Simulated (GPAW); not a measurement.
Input of a GPAW 26.7.0 run:

The input run.py:

```python
from ase import Atoms
from ase.eos import EquationOfState
from ase.io import Trajectory
from ase.units import GPa
from ase.parallel import parprint
from gpaw import GPAW, PW

atoms = Atoms(['Rh', 'Ti', 'Ti'],
              cell=[[-1.52599509, 1.52599509, 4.9079679],
                    [1.52599509, -1.52599509, 4.9079679],
                    [1.52599509, 1.52599509, -4.9079679]],
              scaled_positions=[[0.0, 0.0, 0.0],
                                [0.33842106, 0.33842106, 0.0],
                                [0.66157894, 0.66157894, 0.0]],
              pbc=True)

traj = Trajectory('eos.traj', 'w')
volumes, energies = [], []
for x in [0.94, 0.96, 0.98, 1.0, 1.02, 1.04, 1.06]:
    a = atoms.copy()
    a.set_cell(atoms.cell * x**(1 / 3), scale_atoms=True)
    calc = GPAW(mode=PW(600),
                xc='LDA',
                kpts={'size': (8, 8, 8), 'gamma': True},
                occupations={'name': 'fermi-dirac', 'width': 0.05},
                nbands=36,
                convergence={'density': 1e-05, 'energy': 1e-05},
                maxiter=150,
                txt=f'eos-{x:.2f}.txt')
    a.calc = calc
    energies.append(a.get_potential_energy(force_consistent=True))
    volumes.append(a.get_volume())
    p = -a.get_stress()[:3].mean() / GPa
    calc.write(f'eos-{x:.2f}.gpw')
    traj.write(a)
    parprint(f'{x:.2f} {volumes[-1]:10.4f} A^3 {energies[-1]:14.6f} eV {p:9.3f} GPa', flush=True)

v0, e0, B = EquationOfState(volumes, energies, eos='birchmurnaghan').fit()
parprint(f'V0 = {v0:.4f} A^3, E0 = {e0:.6f} eV, B0 = {B / GPa:.2f} GPa')
```

Potentials or basis: the program's PAW data sets (release 1.2.1) made for this functional, pw.

The run is started by

```console
$ OMP_NUM_THREADS=1 mpirun -n 4 gpaw python run.py
```

Estimate the bulk modulus at fixed shape and positions.

193 GPa.

Predict the equilibrium volume.

14.53 Å³/atom.

What does it give for the pressure derivative of the bulk modulus?

4.3.

Energy against volume, from the lowest point:
```tsv
volume (Å³/atom)	energy (meV/atom)
14.324	1.43
14.629	0.00
14.934	5.99
15.239	18.69
15.543	37.30
15.848	61.27
16.153	90.03
```

Caveat: the k mesh is coarse (spacing up to 0.36 Å⁻¹), so the values aren't converged; the cell was scaled at fixed shape and fractional positions, which overstates the stiffness of a crystal with free parameters, most of all of layers and chains; the program warned that so skewed a cell can give wrong results.

Run time: the LDA equation of state behind this (3 atoms in its input) took 3.9 min on 4 MPI ranks of Arm Neoverse V1. The host was shared, so the time is rough.
